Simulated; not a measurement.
# CH₇GaSSi: one molecule under many settings, part 2 of 2

Gaussian basis; the settings change from run to run. The steps go on from the part before.

### 6 SVWN5/aug-pcseg-2

This run has charge -1, multiplicity 2, restricted open-shell orbitals, high accuracy.

in.yaml

```yaml
crystal:
  periodic: [false, false, false]
  atoms:
    - {symbol: C, position_ang: [-0.283344, 1.602308, -0.384134]}
    - {symbol: Si, position_ang: [0.861446, 0.186321, -0.787299]}
    - {symbol: S, position_ang: [1.393290, -0.940436, 0.958299]}
    - {symbol: Ga, position_ang: [-0.522247, -1.953450, 1.333064]}
    - {symbol: H, position_ang: [0.160954, 2.252641, 0.372197]}
    - {symbol: H, position_ang: [-0.481875, 2.197343, -1.279818]}
    - {symbol: H, position_ang: [-1.238015, 1.232077, -0.003408]}
    - {symbol: H, position_ang: [0.232645, -0.708540, -1.795164]}
    - {symbol: H, position_ang: [2.144267, 0.694968, -1.339342]}
    - {symbol: H, position_ang: [-0.557252, -2.907281, 2.565961]}
    - {symbol: H, position_ang: [-1.709868, -1.655931, 0.359654]}
basis:
  gaussian: {orbitals: aug-pcseg-2}
total_charge: -1
magnetization: {spin_polarized: false, initial_magnetization: 1}
hamiltonian: {xc: {name: SVWN5}}
accuracy: high
output: {forces: true}
```

Run with:

```
$ dft run in.yaml --threads 2 --pin off --events-out ev --progress --plain --max-ram 32768MiB --backend cuda --devices 0, --max-vram 18GiB
```

The log of the run (excerpt; [...] marks lines left out):

```text
Functional definition: SVWN5
  name "SVWN5"
  cite "Dirac, Proc. Camb. Phil. Soc. 26, 376 (1930) doi:10.1017/S0305004100016108"
  cite "Slater, Phys. Rev. 81, 385 (1951) doi:10.1103/PhysRev.81.385"
  cite "Vosko, Wilk & Nusair, Can. J. Phys. 58, 1200 (1980) doi:10.1139/p80-159"
[...]
5481 factors; integrals over basis functions are off by at most 4.4e-9 eV
[...]
mean field -72085.41444978 eV, -2649.0901197804 hartree, gradient 4.0e-8 eV, S^2 0.750000; 12 other end points of the search recorded, 0 dependent functions left out
[...]
reference -72085.41445458 eV, -2649.0901199569 hartree; 38, 37 occupied and 328, 329 virtual orbitals, 5481 factors
Total energy: -72085.41445458 eV, -2649.0901199569 hartree
Atom 0 at    -0.283344     1.602308    -0.384134 Å, force     0.210275    -0.170565    -0.272619 eV/Å
Atom 1 at     0.861446     0.186321    -0.787299 Å, force    -0.055150    -0.451440     1.107900 eV/Å
Atom 2 at     1.393290    -0.940436     0.958299 Å, force     0.457119     0.602472    -0.600291 eV/Å
Atom 3 at    -0.522247    -1.953450     1.333064 Å, force    -0.707707    -0.351922     0.098047 eV/Å
Atom 4 at     0.160954     2.252641     0.372197 Å, force     0.139948     0.132663     0.223046 eV/Å
Atom 5 at    -0.481875     2.197343    -1.279818 Å, force    -0.067964     0.197503    -0.266627 eV/Å
Atom 6 at    -1.238015     1.232077    -0.003408 Å, force    -0.199422    -0.201918     0.151447 eV/Å
Atom 7 at     0.232645    -0.708540    -1.795164 Å, force    -0.132040    -0.088596    -0.239916 eV/Å
Atom 8 at     2.144267     0.694968    -1.339342 Å, force     0.211208     0.202160    -0.163986 eV/Å
Atom 9 at    -0.557252    -2.907281     2.565961 Å, force     0.070876     0.054719    -0.015194 eV/Å
Atom 10 at    -1.709868    -1.655931     0.359654 Å, force     0.072857     0.074926    -0.021808 eV/Å
Dipole moment:     0.460667     0.875401    -0.644408 e Å
```

It took 19 s on 1 × H100 (card shared with other runs) with 2 threads of AMD EPYC 7R13, shared host; peak host memory 1.4 GiB.

Largest force 1.198 eV/Å.

### 7 wB97M-V/def2-TZVPP

Set apart from the defaults: finite nuclei.

in.yaml, as its differences from that of step 6:

```diff
@@ -15,7 +15,3 @@
 basis:
-  gaussian: {orbitals: aug-pcseg-2}
-total_charge: -1
-magnetization: {spin_polarized: false, initial_magnetization: 1}
-hamiltonian: {xc: {name: SVWN5}}
-accuracy: high
-output: {forces: true}
+  gaussian: {orbitals: def2-TZVPP, nuclear_model: gaussian}
+hamiltonian: {xc: {name: wB97M-V}}
```

Run with:

```
$ dft run in.yaml --threads 2 --pin off --events-out ev --progress --plain --max-ram 32768MiB --backend cpu
```

The log of the run (excerpt; [...] marks lines left out):

```text
Functional definition: wB97M-V
  name "wB97M-V"
  cite "Mardirossian & Head-Gordon, J. Chem. Phys. 144, 214110 (2016) doi:10.1063/1.4952647"
  cite "Becke, J. Chem. Phys. 107, 8554 (1997) doi:10.1063/1.475007"
  cite "Vydrov & Van Voorhis, J. Chem. Phys. 133, 244103 (2010) doi:10.1063/1.3521275"
  # Of w^i u^j: cxij and so on, Table III.
[...]
  gx(w, u) = 1 - cx + cx01*u + cx10*w
  gss(w, u) = css00 + css04*u^4 + css10*w + css20*w^2 + css43*w^4*u^3
  gos(w, u) = cos00 + cos10*w + (cos20 + cos21*u)*w^2 + (cos60 + cos61*u)*w^6
[...]
      + integral(e_c_pw_mod_opposite_spin*gos(b97_w_opposite, b97_u_opposite)) + vv10(b, c)
1578 factors; their error is unknown
364 factors; integrals over basis functions are off by at most 1.0e-5 eV
[...]
mean field -72239.71034838 eV, -2654.7603894686 hartree, gradient 2.6e-5 eV, S^2 0.000000; 0 other end points of the search recorded, 0 dependent functions left out
reference -72239.71040650 eV, -2654.7603916044 hartree; 37, 37 occupied and 224, 224 virtual orbitals, 1578 factors
Total energy: -72239.71040650 eV, -2654.7603916044 hartree
```

Run time: 15 s. Hardware: 2 threads of AMD EPYC 7R13, shared host; peak memory 0.83 GiB.

### 8 wB97X-V/def2-mTZVPP

in.yaml, as its differences from that of step 7:

```diff
@@ -15,3 +15,4 @@
 basis:
-  gaussian: {orbitals: def2-TZVPP, nuclear_model: gaussian}
-hamiltonian: {xc: {name: wB97M-V}}
+  gaussian: {orbitals: def2-mTZVPP}
+hamiltonian: {xc: {name: wB97X-V}}
+output: {forces: true}
```

Same command.

The log of the run (excerpt; [...] marks lines left out):

```text
Functional definition: wB97X-V
  name "wB97X-V"
  cite "Mardirossian & Head-Gordon, Phys. Chem. Chem. Phys. 16, 9904 (2014) doi:10.1039/C3CP54374A"
  cite "Becke, J. Chem. Phys. 107, 8554 (1997) doi:10.1063/1.475007"
  cite "Vydrov & Van Voorhis, J. Chem. Phys. 133, 244103 (2010) doi:10.1063/1.3521275"
[...]
      + integral(e_c_pw_opposite_spin*poly(b97_u_opposite, cos0, cos1)) + vv10(b, c)
1341 factors; integrals over basis functions are off by at most 1.1e-3 eV
373 factors; integrals over basis functions are off by at most 3.8e-6 eV
[...]
mean field -72236.55394213 eV, -2654.6443936784 hartree, gradient 4.5e-5 eV, S^2 0.000000; 0 other end points of the search recorded, 0 dependent functions left out
[...]
reference -72236.55393978 eV, -2654.6443935920 hartree; 37, 37 occupied and 107, 107 virtual orbitals, 1341 factors
Total energy: -72236.55393978 eV, -2654.6443935920 hartree
[...]
Atom 1 at     0.861446     0.186321    -0.787299 Å, force     0.125702    -0.049014    -0.232705 eV/Å
Atom 2 at     1.393290    -0.940436     0.958299 Å, force     0.010940    -0.055036     0.092953 eV/Å
Atom 3 at    -0.522247    -1.953450     1.333064 Å, force    -0.068240    -0.059547     0.042362 eV/Å
Atom 4 at     0.160954     2.252641     0.372197 Å, force     0.013929     0.057885     0.054855 eV/Å
Atom 5 at    -0.481875     2.197343    -1.279818 Å, force    -0.025255     0.050115    -0.047231 eV/Å
Atom 6 at    -1.238015     1.232077    -0.003408 Å, force    -0.080927    -0.005120     0.033854 eV/Å
Atom 7 at     0.232645    -0.708540    -1.795164 Å, force     0.019751     0.022790     0.042626 eV/Å
Atom 8 at     2.144267     0.694968    -1.339342 Å, force    -0.041938    -0.010090     0.017073 eV/Å
Atom 9 at    -0.557252    -2.907281     2.565961 Å, force    -0.008351     0.045442    -0.065479 eV/Å
Atom 10 at    -1.709868    -1.655931     0.359654 Å, force     0.063659    -0.015541     0.054722 eV/Å
Dipole moment:    -0.328743     0.094499    -0.076883 e Å
```

Wall time 10 s (2 threads of AMD EPYC 7R13, shared host).

Largest force 0.269 eV/Å, dipole 1.68 D.

### 9 RPA/aug-pcseg-2

Options: a grid of angular degree 23.

in.yaml, as its differences from that of step 8:

```diff
@@ -15,4 +15,4 @@
 basis:
-  gaussian: {orbitals: def2-mTZVPP}
-hamiltonian: {xc: {name: wB97X-V}}
-output: {forces: true}
+  gaussian: {orbitals: aug-pcseg-2, final_grid: {core_spheres: 8, valence_spheres: 7, degree: 23}}
+hamiltonian: {xc: {name: PBE0}}
+correlation: {method: rpa}
```

Run with:

```
$ dft run in.yaml --threads 2 --pin off --events-out ev --progress --plain --max-ram 32768MiB --backend cuda --devices 0, --max-vram 18GiB
```

The log of the run (excerpt; [...] marks lines left out):

```text
Functional definition: PBE0
  name "PBE0"
  cite "Adamo & Barone, J. Chem. Phys. 110, 6158 (1999) doi:10.1063/1.478522"
  cite "Perdew, Burke & Ernzerhof, Phys. Rev. Lett. 77, 3865 (1996) doi:10.1103/PhysRevLett.77.3865"
  parent pbe
[...]
2237 factors; integrals over basis functions are off by at most 8.8e-4 eV
[...]
mean field -72230.85429982 eV, -2654.4349356868 hartree, gradient 2.7e-6 eV, S^2 0.000000; 0 other end points of the search recorded, 0 dependent functions left out
20 core orbitals not correlated: weight in the atoms' cores, before any rotation towards them, 1.000 or more for the frozen orbitals, at most 0.000 for the correlated occupied ones
reference -72157.29696255 eV, -2651.7317534011 hartree; 17, 17 occupied and 329, 329 virtual orbitals, 2237 factors
Total energy: -72185.51784047 eV, -2652.7688515359 hartree
```

Wall time 4.6 s (1 × H100 (card shared with other runs) with 2 threads of AMD EPYC 7R13, shared host); peak host memory 1.9 GiB.

### 10 PBEsol/aug-cc-pVDZ

Options: multiplicity 3, atoms shaken by 0.08 Å.

in.yaml

```yaml
crystal:
  periodic: [false, false, false]
  atoms:
    - {symbol: C, position_ang: [-0.225529, 1.534462, -0.328635]}
    - {symbol: Si, position_ang: [0.909647, 0.022775, -0.861250]}
    - {symbol: S, position_ang: [1.358182, -0.963822, 1.013736]}
    - {symbol: Ga, position_ang: [-0.440884, -1.915187, 1.175815]}
    - {symbol: H, position_ang: [0.053376, 2.411004, 0.468638]}
    - {symbol: H, position_ang: [-0.402044, 2.234011, -1.400808]}
    - {symbol: H, position_ang: [-1.205627, 1.281164, -0.082337]}
    - {symbol: H, position_ang: [0.164830, -0.696221, -1.815346]}
    - {symbol: H, position_ang: [2.013474, 0.749180, -1.339812]}
    - {symbol: H, position_ang: [-0.633610, -2.907850, 2.576264]}
    - {symbol: H, position_ang: [-1.547434, -1.713316, 0.381471]}
basis:
  gaussian: {orbitals: aug-cc-pVDZ}
magnetization: {spin_polarized: true, initial_magnetization: 2}
hamiltonian: {xc: {name: PBEsol}}
output: {forces: true}
```

Run with:

```
$ dft run in.yaml --threads 2 --pin off --events-out ev --progress --plain --max-ram 32768MiB --backend cpu
```

The log of the run (excerpt; [...] marks lines left out):

```text
Functional definition: PBEsol
  name "PBEsol"
  cite "Perdew et al., Phys. Rev. Lett. 100, 136406 (2008) doi:10.1103/PhysRevLett.100.136406"
  cite "Perdew, Burke & Ernzerhof, Phys. Rev. Lett. 77, 3865 (1996) doi:10.1103/PhysRevLett.77.3865"
  parent pbesol
[...]
1795 factors; their error is unknown
[...]
mean field -72141.78812656 eV, -2651.1618141908 hartree, gradient 2.6e-5 eV, S^2 2.002847; 6 other end points of the search recorded, 0 dependent functions left out
[...]
reference -72141.78826062 eV, -2651.1618191173 hartree; 38, 36 occupied and 138, 140 virtual orbitals, 1795 factors
Total energy: -72141.78826062 eV, -2651.1618191173 hartree
Atom 0 at    -0.225529     1.534462    -0.328635 Å, force     1.809954     3.930265    -1.815801 eV/Å
Atom 1 at     0.909647     0.022775    -0.861250 Å, force    -0.981480     1.831148     2.334845 eV/Å
Atom 2 at     1.358182    -0.963822     1.013736 Å, force     3.509332     2.181084    -0.203174 eV/Å
Atom 3 at    -0.440884    -1.915187     1.175815 Å, force    -0.501029    -3.265950     2.940415 eV/Å
Atom 4 at     0.053376     2.411004     0.468638 Å, force     0.036926    -2.172772    -1.568606 eV/Å
Atom 5 at    -0.402044     2.234011    -1.400808 Å, force     0.715352    -1.884486     2.431998 eV/Å
Atom 6 at    -1.205627     1.281164    -0.082337 Å, force    -2.387983    -1.003336     0.693945 eV/Å
Atom 7 at     0.164830    -0.696221    -1.815346 Å, force    -0.993274    -1.317612    -1.288127 eV/Å
Atom 8 at     2.013474     0.749180    -1.339812 Å, force     1.997809     0.536037    -0.822903 eV/Å
Atom 9 at    -0.633610    -2.907850     2.576264 Å, force     0.136076     0.423026    -0.812834 eV/Å
Atom 10 at    -1.547434    -1.713316     0.381471 Å, force    -3.341683     0.742597    -1.889759 eV/Å
Dipole moment:     0.164046     0.494771    -0.343296 e Å
```

Run time: 20 s. Hardware: 2 threads of AMD EPYC 7R13, shared host.

Largest force 4.693 eV/Å, dipole 3.00 D, ⟨S²⟩ 2.003.

### 11 The runs in one table

```tsv
level	charge	multiplicity	geometry	functions	energy (eV)	time
LC-wPBE/cc-pVTZ-DK	0	3	relaxed	239	-72792.843	18 s
rPW86-PBE/6-31G*	0	1	shaken	102	-72271.865	6 s
SPW92/aug-cc-pVTZ	0	1	relaxed	366	-72083.289	4 s
B3LYP5/cc-pVDZ	0	1	relaxed	112	-72237.236	1.6 s
SVWN5/aug-pcseg-2	-1	2	relaxed	366	-72085.414	19 s
wB97M-V/def2-TZVPP	0	1	relaxed	261	-72239.710	15 s
wB97X-V/def2-mTZVPP	0	1	relaxed	144	-72236.554	10 s
RPA/aug-pcseg-2	0	1	relaxed	366	-72185.518	4.6 s
PBEsol/aug-cc-pVDZ	0	3	shaken	176	-72141.788	20 s
```

### 12 Outcome

What follows sums up all 2 parts.

| quantity | value |
| --- | --- |
| runs | 9 |
| quickest | B3LYP5/cc-pVDZ, 1.6 s |
| slowest | PBEsol/aug-cc-pVDZ, 20 s |
| spread of total energies, same state and geometry | 156.4 eV |
| dipole, same state and geometry | 1.51 to 1.68 D |

Run time spans a factor of 12, from B3LYP5/cc-pVDZ to PBEsol/aug-cc-pVDZ. The jobs differ in tasks and options as well as level. Total energies at one charge and spin differ by 156 eV between levels, so only differences within one level mean anything. At the PBE0-D4/def2-TZVP geometry and in the same state, runs without warnings or point charges leave forces up to 0.36 eV/Å (SPW92/aug-cc-pVTZ).
